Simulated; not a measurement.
# Pu⁵³⁺ in [Kr] 4d5: an all-electron calculation

One table from this session's results is given with a row withheld; the runs are named, their logs left out.

The numbers are computed with a radial shooting solver on a logarithmic mesh, Libxc functionals (scalar-relativistic Kohn-Sham, PBE, spin-polarised, spherical densities, finite nucleus; open shells are filled with parallel spins first), except any that are marked as measured or tabulated.

### What is computed

| Quantity | Value |
| --- | --- |
| element | plutonium (Z = 94) |
| charge | +53 |
| electrons | 41 |
| configuration | [Kr] 4d5 |
| nuclear rms radius | 5.8948 fm |

Outer shells as boxes (Hund's rule):

Pu⁵³⁺
```
[Kr] core
4d [↑ ][↑ ][↑ ][↑ ][↑ ]
```

Set-up of the first run:

Input:

```text
Z 94
configuration [Kr] 4d5
relativity scalar-relativistic
functional pbe,pbe
spin polarised
nucleus finite rms 5.8948 fm
c 137.035999084
```

Command:

```console
$ python run_ks.py task.json out
```

All runs below come from this command, one after another.

One table of the session follows, with a row left open; its other results are not shown here.

It belongs to the step «Shells». Radial moments (bohr):

```
  level      <r>  outermost maximum (interpolated)  90 % within  nodes
  1s up  0.01323                           0.00782       0.0245      0
1s down  0.01323                           0.00782       0.0245      0
  2s up  0.05547                            0.0467       0.0867      1
2s down  0.05547                            0.0467       0.0867      1
  2p up  0.05197                            0.0402       0.0851      0
2p down        ?                                 ?            ?      ?
  3s up   0.1419                             0.132        0.208      2
3s down   0.1418                             0.132        0.208      2
  3p up   0.1459                             0.135        0.218      1
3p down   0.1459                             0.135        0.218      1
  3d up   0.1324                             0.110        0.204      0
3d down   0.1324                             0.110        0.204      0
  4s up   0.2867                             0.282        0.406      3
4s down   0.2868                             0.282        0.406      3
  4p up   0.3015                             0.297        0.430      2
4p down   0.3018                             0.297        0.431      2
  4d up   0.2999                             0.292        0.436      1
4d down   0.3002                             0.292        0.437      1
```

**Question.** Estimate the row for 2p down.

As computed: <r>: 0.05196; outermost maximum (interpolated): 0.0401; 90 % within: 0.0850; nodes: 0. In the column «<r>» it lies between 1s down (0.01323) and 2p up (0.05197).

Caveats from the session: Open shells are spherical and high-spin; term and fine-structure splittings are not resolved.

Timing: the run behind this took 0.19 s (wall time) on one thread (processor not recorded).
